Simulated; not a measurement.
# Mo2C: varying the input

The task: vary one input for Mo2C at random, run each variation, and where one fails, undo its changes one group at a time.

Computed with an electronic-structure code (DFT PBE, scalar-relativistic, plane waves, PAW for the reference; the trials change it, as their inputs show, unless a step's input says otherwise).

12 further runs of the same task are left out: 2 for a known fault of the program, 2 that didn't finish, 8 set aside as unsound or not needed.

**1. The starting structure**

It takes space group P-3m1 (No. 164, trigonal). The conventional cell has a = 3.056 Å, b = 3.056 Å, c = 4.639 Å, α = 90.00°, β = 90.00°, γ = 120.00°. Mo (site symmetry 3m) is surrounded by 3 C at 2.11 Å. C (site symmetry -3m) is surrounded by 6 Mo at 2.11 Å.

Structure file:

```cif
data_structure
_symmetry_space_group_name_H-M 'P-3m1'
_symmetry_Int_Tables_number 164
_cell_length_a 3.0560
_cell_length_b 3.0560
_cell_length_c 4.6390
_cell_angle_alpha 90.000
_cell_angle_beta 90.000
_cell_angle_gamma 120.000
_cell_volume 37.52
loop_
_atom_site_label
_atom_site_type_symbol
_atom_site_symmetry_multiplicity
_atom_site_Wyckoff_symbol
_atom_site_fract_x
_atom_site_fract_y
_atom_site_fract_z
_atom_site_occupancy
Mo1 Mo 2 d 0.33333 0.66667 0.24977 1
C1 C 1 b 0.00000 0.00000 0.50000 1
```

The structure comes from the Materials Project (structure only); it is used as listed.

**2. The reference input**

input.yaml

```yaml
crystal:
  lattice:
    - [3.0560497016, 0.0, 0.0]
    - [-1.5280248508, 2.6466166768, 0.0]
    - [0.0, 0.0, 4.63895685]
  atoms:
    - { symbol: Mo, position: [0.33333333, 0.66666667, 0.24976843] }
    - { symbol: Mo, position: [0.66666667, 0.33333333, 0.75023157] }
    - { symbol: C, position: [0.0, 0.0, 0.5] }
basis:
  ecutwfc: 420
kpoints:
  mp_grid: { grid: [9, 9, 6] }
hamiltonian:
  xc: pbe
scf:
  occupations: { method: gaussian, width: 0.1 }
output:
  forces: true
  stress: true
  eigenvalues: true
```

Its results, from an earlier run: -3387.7346 eV/atom at zero smearing, pressure 1.88 GPa, largest force 0.044 eV/Å, no gap on the mesh, in 6 SCF cycles and 1 s.

These settings were drawn at random to show what each does; none of the numbers is a converged property of the crystal. Energies are extrapolated to zero smearing. Many trials also carry a cap on SCF cycles, which stays when other changes are undone.

**3. Trial 1**

input.yaml

```yaml
crystal:
  lattice:
    - [3.0560497016, 0.0, 0.0]
    - [-1.5280248508, 2.6466166768, 0.0]
    - [0.0, 0.0, 4.63895685]
  atoms:
    - { symbol: Mo, position: [0.3333333333, 0.6666666667, 0.24976843] }
    - { symbol: Mo, position: [0.6666666667, 0.3333333333, 0.75023157] }
    - { symbol: C, position: [0.0, 0.0, 0.5] }
total_charge: -1
basis:
  ecutwfc: 420
kpoints:
  mp_grid: { grid: [3, 3, 1] }
hamiltonian:
  xc: pbe
  hubbard: { sites: [{ species: Mo, l: d, u_eff: 2.6 }] }
  dispersion: d3bjatm
  pseudopotentials: { kind: nc, frozen_core: stored }
scf:
  occupations: { method: gaussian, width: 0.1 }
  mixing: { algorithm: broyden, ndim: 2 }
  max_iter: 8
  convergence: { dr2_threshold: "1e-18 eV" }
output:
  forces: true
  stress: true
  eigenvalues: true
```

Command:

```bash
$ dft run input.yaml --threads 1 --pin off --max-ram 1331MiB --backend cpu --events-out ev --progress --plain --runs-dir out
```

Output:

```text
Error: inconsistent input (hamiltonian.pseudopotentials.frozen_core, hamiltonian.pseudopotentials.kind): the key says how the frozen core of a PAW file is taken — remove the key, or set kind: paw or paw_fr
```

Run time: 0.01 s. Hardware: 1 thread, shared host; peak memory 0.05 GiB.

The program refuses the input.

**4. Trial 1, with the potentials set back**

input.yaml, as its differences from that of step 3:

```diff
@@ -18,3 +18,2 @@
   dispersion: d3bjatm
-  pseudopotentials: { kind: nc, frozen_core: stored }
 scf:
```

Command:

```bash
$ dft run input.yaml --threads 1 --pin off --max-ram 1331MiB --backend cpu --events-out ev --progress --plain --runs-dir out
```

Output:

```text
Warning: RAYON_NUM_THREADS=1 ignored (pool sized by the plan → 1); use --threads N
Mo: projections on atomic orbitals take those of the free atom [Ar 3d10] 4s2 4p6 4d5 5s1, of charge +0.00 (hamiltonian.pseudopotentials.projection_atoms); the dataset's partial waves leave at most 6.0e-6 of an orbital's norm unspanned inside its sphere
C: projections on atomic orbitals take those of the free atom [He] 2s2 2p2, of charge +0.00 (hamiltonian.pseudopotentials.projection_atoms); the dataset's partial waves leave at most 3.7e-9 of an orbital's norm unspanned inside its sphere
Engine: dft, x86_64-unknown-linux-gnu
Pseudopotentials: kind: paw
Pseudopotential: Mo, paw, valence charge 14, recommended cutoff 420 eV (normal), Mo.paw
Pseudopotential: C, paw, valence charge 4, recommended cutoff 420 eV (normal), C.paw
Functional definition: PBE
  parameter kappa = 0.804
  parameter beta = 0.06672455060314922
  exchange = pbe_x(kappa = kappa, mu = beta*pi^2/3)
  correlation = pbe_c(beta = beta)
Crystal: 3 atoms, lattice volume = 37.521 Å³
Basis set: ecut = 420 eV, 735 PW (Γ), exchange–correlation on 48×48×64 points (8 copies of the dense FFT grid, shifted against one another)
Bands: 21, of which v1, the nominal top of the filled ones, is band 17 counted from 1 (16 counted from 0)
Symmetry: 12 space group operations
Space group: P-3m1 (ITA 164), of the structure as read, at distance tolerance 3.3e-5 Å
k-points: 3 of 9
Non-local potential: Mo, projectors of the file, l = 0: 3, l = 1: 2, l = 2: 2, l = 3: 1
Non-local potential: C, projectors of the file, l = 0: 2, l = 1: 2, l = 2: 1
PAW form: soft (Blöchl's): semilocal exchange-correlation on the pseudo side does not see the compensation charge
PAW one-centre angular grid: Mo, 590 points (default); XC on 64 Gauss nodes
PAW one-centre angular grid: C, 110 points (default); XC on 64 Gauss nodes
Initial density: superposition of atomic densities (chi_scale 0.1, normalization cell, long waves of neutral atoms scaled as one to the charged cell's electrons under a Hubbard term (reshape's long-wave potential 0.01 eV rms, cloud 2.30 Å wide))
Initial wavefunctions: pseudopotential atomic-orbital guess
Functional: x = pbe(κ = 0.804, μ = 0.2195149727645171), c = pbe(β = 0.06672455060314922)
SCF iter   1: F=—  HF=-10143.815222 eV  |F-HF|=—  |Δ(HF+E_count)|=         —  Δρ=2.11e-1  dr2=2.21e1  ethr=3.10e-3  ⟨swp⟩=5.0  Hψ=627  notcnv=0
automatic band count: the SCF goes on with 25 bands, as 21 were too few: the levels above may hold too much charge
preconditioner: auto → Resta (q_TF=auto, 2.671 Å⁻¹)  ε∞=6.3  [insulator: Δε(μ)=0.278 eV  Ē_g=10.807 eV  σ=0.100 eV  W_gap=0.62  n_scr=8 (ndim 2)  ℏωp=25.0 eV  f_vac=0.000  D(μ)=4.77/eV (n_scr^D=72)  ε∞_Penn≈6.3]
SCF iter   2: F=—  HF=-10137.947248 eV  |F-HF|=—  |Δ(HF+E_count)|=    5.87e0  Δρ=5.07e-2  dr2=1.00e0  ethr=3.10e-3  ⟨swp⟩=3.0  Hψ=180  notcnv=0  defer=5  κ⁻¹=1.0e0(r=1)
SCF iter   3: F=—  HF=-10137.792872 eV  |F-HF|=—  |Δ(HF+E_count)|=   1.54e-1  Δρ=2.45e-2  dr2=1.95e-1  ethr=3.03e-3  ⟨swp⟩=2.3  Hψ=124  notcnv=0  defer=7  κ⁻¹=1.6e-2(r=2)
SCF iter   4: F=—  HF=-10137.791007 eV  |F-HF|=—  |Δ(HF+E_count)|=   1.86e-3  Δρ=5.56e-3  dr2=5.74e-3  ethr=5.91e-4  ⟨swp⟩=2.0  Hψ=110  notcnv=0  defer=7  κ⁻¹=4.3e-2(r=2)
SCF iter   5: F=—  HF=-10137.792572 eV  |F-HF|=—  |Δ(HF+E_count)|=   1.56e-3  Δρ=2.52e-3  dr2=1.27e-3  ethr=1.74e-5  ⟨swp⟩=1.0  Hψ=77  notcnv=0  defer=7  κ⁻¹=8.4e-3(r=2)
SCF iter   6: F=—  HF=-10137.792691 eV  |F-HF|=—  |Δ(HF+E_count)|=   1.19e-4  Δρ=4.53e-4  dr2=5.56e-5  ethr=3.83e-6  ⟨swp⟩=6.7  Hψ=428  notcnv=0  κ⁻¹=2.7e-2(r=2)
SCF iter   7: F=—  HF=-10137.792700 eV  |F-HF|=—  |Δ(HF+E_count)|=   9.71e-6  Δρ=2.36e-4  dr2=1.63e-5  ethr=1.68e-7  ⟨swp⟩=2.7  Hψ=242  notcnv=0  κ⁻¹=1.3e-2(r=2)
SCF iter   8: F=—  HF=-10137.792704 eV  |F-HF|=—  |Δ(HF+E_count)|=   3.50e-6  Δρ=7.57e-5  dr2=1.23e-6  ethr=4.94e-8  ⟨swp⟩=2.7  Hψ=244  notcnv=0  κ⁻¹=1.2e-2(r=2)
Occupation matrices written to <dir>
Error: did not converge after 8 iterations: dr2 = 1.23e-6 (threshold 1.00e-18), under the density mixer `broyden`; raise `scf.max_iter`, which need not help a stalled SCF, or adjust the mixing (`scf.mixing`) or, under a smearing, its width (`scf.occupations.width`, in either direction: another width is another result); this SCF holds its density and magnetisation to the symmetry operations that it keeps, and cannot end on a state that breaks one of them: if the state sought breaks one, re-run with `crystal.symmetry.detect: false`, without `crystal.symmetry.time_reversal: true`, on a non-collinear deck whose state breaks time reversal, with `crystal.symmetry.time_reversal: false` beside it (there exact exchange or a DFT+U term alone can polarise the run; a magnetic state wants starting moments), where the deck allows it (that run may end on another state, and need not converge either); this run sums exchange and correlation on more points than the dense box has (`basis.xc_grid`), where a deck that converges on the dense box may not converge: try another level (where the key is left out runs that use forces, runs that use the stress, dielectric runs by a finite field, finite-displacement phonons, runs of phonons.displacement_patterns under a GGA or a meta-GGA, phonons by method: dfpt, dielectric runs by the response, runs on support functions, runs on PAW files under a meta-GGA or a hybrid on one, runs at kind: all_electron or under a hybrid on a GGA, runs under a text's formulas of a gradient, and runs on PAW files that evaluate rPW86 or Becke's exchange or LYP's correlation can take a finer level, which can go by the root key accuracy; a number is taken as typed), or, where it is served, `1`, the dense box, on which forces and the stress change with where the atoms sit on the grid; a lower level also moves a field's Born charges, by the response (dielectric, § Limitations, in the input reference) or by a finite field; under a meta-GGA, try another mixer (`scf.mixing.algorithm: anderson`); mind that the stability of the state on which such a run converges can go unchecked at the default of `scf.lower_state_search`; see `basis.xc_grid`, Limitations
```

It took 0.94 s on 1 thread of an x86-64 CPU, shared host; peak memory 0.29 GiB.

The run stops unconverged after 8 SCF iterations.

**5. Trial 1, with the SCF limits set back**

input.yaml, as its differences from that of step 4:

```diff
@@ -21,4 +21,3 @@
   mixing: { algorithm: broyden, ndim: 2 }
-  max_iter: 8
-  convergence: { dr2_threshold: "1e-18 eV" }
+  max_iter: 56
 output:
```

Command:

```bash
$ dft run input.yaml --threads 1 --pin off --max-ram 1331MiB --backend cpu --events-out ev --progress --plain --runs-dir out
```

Output, shortened:

```text
Warning: RAYON_NUM_THREADS=1 ignored (pool sized by the plan → 1); use --threads N
Mo: projections on atomic orbitals take those of the free atom [Ar 3d10] 4s2 4p6 4d5 5s1, of charge +0.00 (hamiltonian.pseudopotentials.projection_atoms); the dataset's partial waves leave at most 6.0e-6 of an orbital's norm unspanned inside its sphere
C: projections on atomic orbitals take those of the free atom [He] 2s2 2p2, of charge +0.00 (hamiltonian.pseudopotentials.projection_atoms); the dataset's partial waves leave at most 3.7e-9 of an orbital's norm unspanned inside its sphere
[...]
Pseudopotentials: kind: paw
Pseudopotential: Mo, paw, valence charge 14, recommended cutoff 420 eV (normal), Mo.paw
Pseudopotential: C, paw, valence charge 4, recommended cutoff 420 eV (normal), C.paw
Functional definition: PBE
[...]
Crystal: 3 atoms, lattice volume = 37.521 Å³
[...]
SCF converged after 10 iterations
Stability not checked: this state was not tested for a lower state beside it, because the mixer in use, unlike msr1, does not test its closes by its own steps (another_mixer; see scf.mixing.algorithm and scf.lower_state_search)
Free energy (F): -10137.792704 eV
[...]
E sigma→0 (E₀):  -10137.768471 eV
Entropy (-TS):   -0.048466 eV (-16.155 meV/atom)
Fermi energy:    20.798636 eV
[...]
--- Forces (eV/Å), atoms counted from 1 ---
  atom   1  Mo    -0.00000000     0.00000000     1.18197142
  atom   2  Mo     0.00000000    -0.00000000    -1.18197142
  atom   3  C      0.00000000     0.00000000     0.00000000
[...]
--- Stress (GPa, compression-positive) ---
       -2.397086       0.000000       0.000000
        0.000000      -2.397086       0.000000
        0.000000       0.000000     -48.672827
  P = ⅓ Tr σ = -17.8223 GPa (-178.223 kbar)
--- Band table (eV) ---
[... band rows left out ...]
[...]
Occupation matrices written to <dir>
```

It took 1.1 s on 1 thread of an x86-64 CPU, shared host; peak memory 0.29 GiB.

The run converges in 10 SCF iterations on 3 irreducible k-points: pressure -17.82 GPa (with the neutralising background of the charged cell), largest force 1.182 eV/Å, no gap on the mesh. It warns that the count of filled bands differs between k-points. Under a U the state reached may not be the lowest.

**6. Trial 2**

input.yaml

```yaml
crystal:
  lattice:
    - [3.0560497016, 0.0, 0.0]
    - [-1.5280248508, 2.6466166768, 0.0]
    - [0.0, 0.0, 4.63895685]
  atoms:
    - { symbol: Mo, position: [0.3333333333, 0.6666666667, 0.24976843] }
    - { symbol: Mo, position: [0.6666666667, 0.3333333333, 0.75023157] }
    - { symbol: C, position: [0.0, 0.0, 0.5] }
  symmetry: { tolerance: 0.01 }
total_charge: 0.1
basis: {}
kpoints:
  mp_grid: { grid: [9, 9, 6] }
hamiltonian:
  xc: revpbe
  pseudopotentials: { kind: nc }
scf:
  occupations: { method: fermi_dirac, width: "100 K" }
output:
  forces: true
  stress: true
  eigenvalues: true
```

Command:

```bash
$ dft run input.yaml --threads 1 --pin off --max-ram 1331MiB --backend cpu --events-out ev --progress --plain --runs-dir out
```

Output, shortened:

```text
Warning: RAYON_NUM_THREADS=1 ignored (pool sized by the plan → 1); use --threads N
[...]
Pseudopotentials: kind: nc
Pseudopotential: Mo, nc, valence charge 14, recommended cutoff 1088.45545 eV (normal), Mo.nc.paw
Pseudopotential: C, nc, valence charge 4, recommended cutoff 1115.666836 eV (normal), C.nc.paw
Functional definition: revPBE
[...]
Crystal: 3 atoms, lattice volume = 37.521 Å³
Basis set: ecut = 1115.666836 eV, 3211 PW (Γ), exchange–correlation on 72×72×108 points (8 copies of the dense FFT grid, shifted against one another)
Bands: 20, of which v1, the nominal top of the filled ones, is band 16 counted from 1 (15 counted from 0)
Symmetry: 12 space group operations
Space group: P-3m1 (ITA 164), of the structure as read, at distance tolerance 3.3e-2 Å
k-points: 62 of 486
[...]
SCF iter   1: F=—  HF=-3993.623442 eV  |F-HF|=—  |Δ(HF+E_count)|=         —  Δρ=1.54e-1  dr2=1.25e1  ethr=3.10e-3  ⟨swp⟩=6.6  Hψ=6142  notcnv=0
[...]
SCF iter   8: F=-3990.567669 eV  HF=-3990.567669 eV  |F-HF|=1.19e-8  |Δ(HF+E_count)|=   3.03e-7  Δρ=1.03e-5  dr2=1.92e-8  ethr=3.13e-10  ⟨swp⟩=9.1  Hψ=7175  notcnv=0
[...]
SCF converged after 8 iterations
Free energy (F): -3990.567669 eV
[...]
E sigma→0 (E₀):  -3990.567511 eV
Entropy (-TS):   -0.000317 eV (-0.106 meV/atom)
Fermi energy:    20.007288 eV
[...]
--- Forces (eV/Å), atoms counted from 1 ---
  atom   1  Mo    -0.00000000     0.00000000    -0.02608096
  atom   2  Mo     0.00000000    -0.00000000     0.02608096
  atom   3  C     -0.00000000     0.00000000     0.00000000
[...]
--- Stress (GPa, compression-positive) ---
        5.419520       0.000000       0.000000
       -0.000000       5.419520       0.000000
        0.000000       0.000000       6.471764
  P = ⅓ Tr σ = 5.7703 GPa (57.703 kbar)
--- Band table (eV; the first three rows and the last of 62) ---
  k-point 0: bands = ["-41.5411", "-41.3776", "-16.0808", "-15.3752", "-15.3752", "-15.2284", "-15.2284", "-15.0757", "7.0740", "12.9192", "15.1060", "15.1060", "17.6563", "18.8390", "18.8725", "18.8725", "19.0517", "19.0517", "20.6516", "20.6516"]
[...]
```

Wall time 4.1 s (1 thread of an x86-64 CPU, shared host); peak memory 0.43 GiB.

The run converges in 8 SCF iterations on 62 irreducible k-points: pressure 5.77 GPa (with the neutralising background of the charged cell), largest force 0.026 eV/Å, no gap on the mesh. 

**7. Trial 3**

input.yaml, as its differences from that of step 2:

```diff
@@ -6,4 +6,4 @@
   atoms:
-    - { symbol: Mo, position: [0.33333333, 0.66666667, 0.24976843] }
-    - { symbol: Mo, position: [0.66666667, 0.33333333, 0.75023157] }
+    - { symbol: Mo, position: [0.3333333333, 0.6666666667, 0.24976843] }
+    - { symbol: Mo, position: [0.6666666667, 0.3333333333, 0.75023157] }
     - { symbol: C, position: [0.0, 0.0, 0.5] }
@@ -21 +21,2 @@
   eigenvalues: true
+accuracy: high
```

Command:

```bash
$ dft run input.yaml --threads 1 --pin off --max-ram 1331MiB --backend cpu --events-out ev --progress --plain --runs-dir out
```

Output, shortened:

```text
[...]
SCF converged after 8 iterations
Free energy (F): -10163.207136 eV
[...]
E sigma→0 (E₀):  -10163.203918 eV
Entropy (-TS):   -0.006437 eV (-2.146 meV/atom)
Fermi energy:    19.878092 eV
[...]
--- Forces (eV/Å), atoms counted from 1 ---
  atom   1  Mo    -0.00000000     0.00000000     0.04371772
  atom   2  Mo    -0.00000000    -0.00000000    -0.04371772
  atom   3  C      0.00000000     0.00000000     0.00000000
[...]
--- Stress (GPa, compression-positive) ---
        1.189151      -0.000000       0.000000
        0.000000       1.189151      -0.000000
        0.000000      -0.000000       3.268717
  P = ⅓ Tr σ = 1.8823 GPa (18.823 kbar)
--- Band table (eV; the first three rows and the last of 62) ---
  k-point 0: bands = ["-41.7346", "-41.5699", "-16.2861", "-15.5811", "-15.5811", "-15.4338", "-15.4338", "-15.2734", "6.7907", "12.6278", "14.8335", "14.8335", "17.3630", "18.5771", "18.6058", "18.6058", "18.7972", "18.7972", "20.3934", "20.3934"]
[...]
```

It took 1.3 s on 1 thread of an x86-64 CPU, shared host; peak memory 0.39 GiB.

The run converges in 8 SCF iterations on 62 irreducible k-points: the reference's energy to 0.01 meV per atom, pressure 1.88 GPa, largest force 0.044 eV/Å, no gap on the mesh.

**8. Trial 4**

input.yaml

```yaml
crystal:
  lattice:
    - [3.0560497016, 0.0, 0.0]
    - [-1.5280248508, 2.6466166768, 0.0]
    - [0.0, 0.0, 4.63895685]
  atoms:
    - { symbol: Mo, position: [1.0343333333, 1.4656666667, 0.51276843] }
    - { symbol: Mo, position: [1.3676666667, 1.1323333333, 1.01323157] }
    - { symbol: C, position: [0.701, 0.799, 0.763] }
basis:
  ecutwfc: 420
  precision: f64
kpoints:
  mp_grid: { grid: [3, 3, 1] }
hamiltonian:
  xc: pbe
scf:
  occupations: { method: tetrahedron }
  mixing: { beta: 0.1 }
  convergence: { dr2_threshold: "1e-7 eV" }
  max_iter: 87
output:
  forces: true
  stress: true
  eigenvalues: true
  dos: { projected: true }
```

Command:

```bash
$ dft run input.yaml --threads 1 --pin off --max-ram 1331MiB --backend cpu --events-out ev --progress --plain --runs-dir out
```

Output, shortened:

```text
Warning: output.forces, output.stress, relax.cell or npt_langevin: where a Kohn–Sham band that disperses or a degenerate level is filled in part under the method tetrahedron, the forces or the stress that this run publishes need not agree with its energy (scf.occupations.method in the [...]
Warning: output.stress: scf.convergence.dr2_threshold = 1e-7 eV (the SCF's general default) is looser than the 3e-10 eV advised for a printed stress (1e-10 eV for each atom of the cell: 3). What an SCF threshold leaves in a stress goes as its square root, and in the free energy as the [...]
Warning: RAYON_NUM_THREADS=1 ignored (pool sized by the plan → 1); use --threads N
band count auto-derived: 21 (N_el = 32.0; filled up to band 16; 20 by the electrons, moments and atoms)
[...]
Pseudopotentials: kind: paw
Pseudopotential: Mo, paw, valence charge 14, recommended cutoff 420 eV (normal), Mo.paw
Pseudopotential: C, paw, valence charge 4, recommended cutoff 420 eV (normal), C.paw
Functional definition: PBE
[...]
Crystal: 3 atoms, lattice volume = 37.521 Å³
[...]
Symmetry: 12 space group operations
Space group: P-3m1 (ITA 164), of the structure as read, at distance tolerance 3.3e-5 Å
k-points: 3 of 9
[...]
SCF iter   1: F=—  HF=-10163.361871 eV  |F-HF|=—  |Δ(HF+E_count)|=         —  Δρ=1.38e-2  dr2=4.05e-2  ethr=1.77e-3  ⟨swp⟩=6.0  Hψ=294  notcnv=0
[...]
SCF iter   8: F=-10163.352861 eV  HF=-10163.352861 eV  |F-HF|=2.55e-9  |Δ(HF+E_count)|=   5.16e-6  Δρ=5.83e-6  dr2=4.44e-9  ethr=3.13e-10  ⟨swp⟩=4.3  Hψ=214  notcnv=0
[...]
SCF converged after 8 iterations
Stability not checked: this state was not tested for a lower state beside it, because cold or Methfessel-Paxton smearing, or corrected tetrahedra, fill the levels in a way that the test cannot read (fill_not_monotonic; see scf.lower_state_search)
Free energy (F): -10163.352861 eV
[...]
E sigma→0 (E₀):  -10163.352861 eV
Entropy (-TS):   0.008690 eV (2.897 meV/atom)
Fermi energy:    20.165371 eV
[...]
--- Forces (eV/Å), atoms counted from 1 ---
  atom   1  Mo     0.00000000     0.00000000     1.97107038
  atom   2  Mo     0.00000000    -0.00000000    -1.97107038
  atom   3  C     -0.00000000     0.00000000     0.00000000
[...]
--- Stress (GPa, compression-positive) ---
       19.305061       0.000000       0.000000
        0.000000      19.305061       0.000000
        0.000000       0.000000     -32.102252
  P = ⅓ Tr σ = 2.1693 GPa (21.693 kbar)
--- Band table (eV) ---
[... band rows left out ...]
[...]
```

Run time: 0.39 s. Hardware: 1 thread of an x86-64 CPU, shared host; peak memory 0.31 GiB.

The run converges in 8 SCF iterations on 3 irreducible k-points: energy 49.6 meV per atom below the reference, pressure 2.17 GPa, largest force 1.971 eV/Å, no gap on the mesh. It warns that forces and stress under tetrahedra may miss the energy's slope; that the typed SCF threshold is loose for the stress.

[end of part 1 of 2]
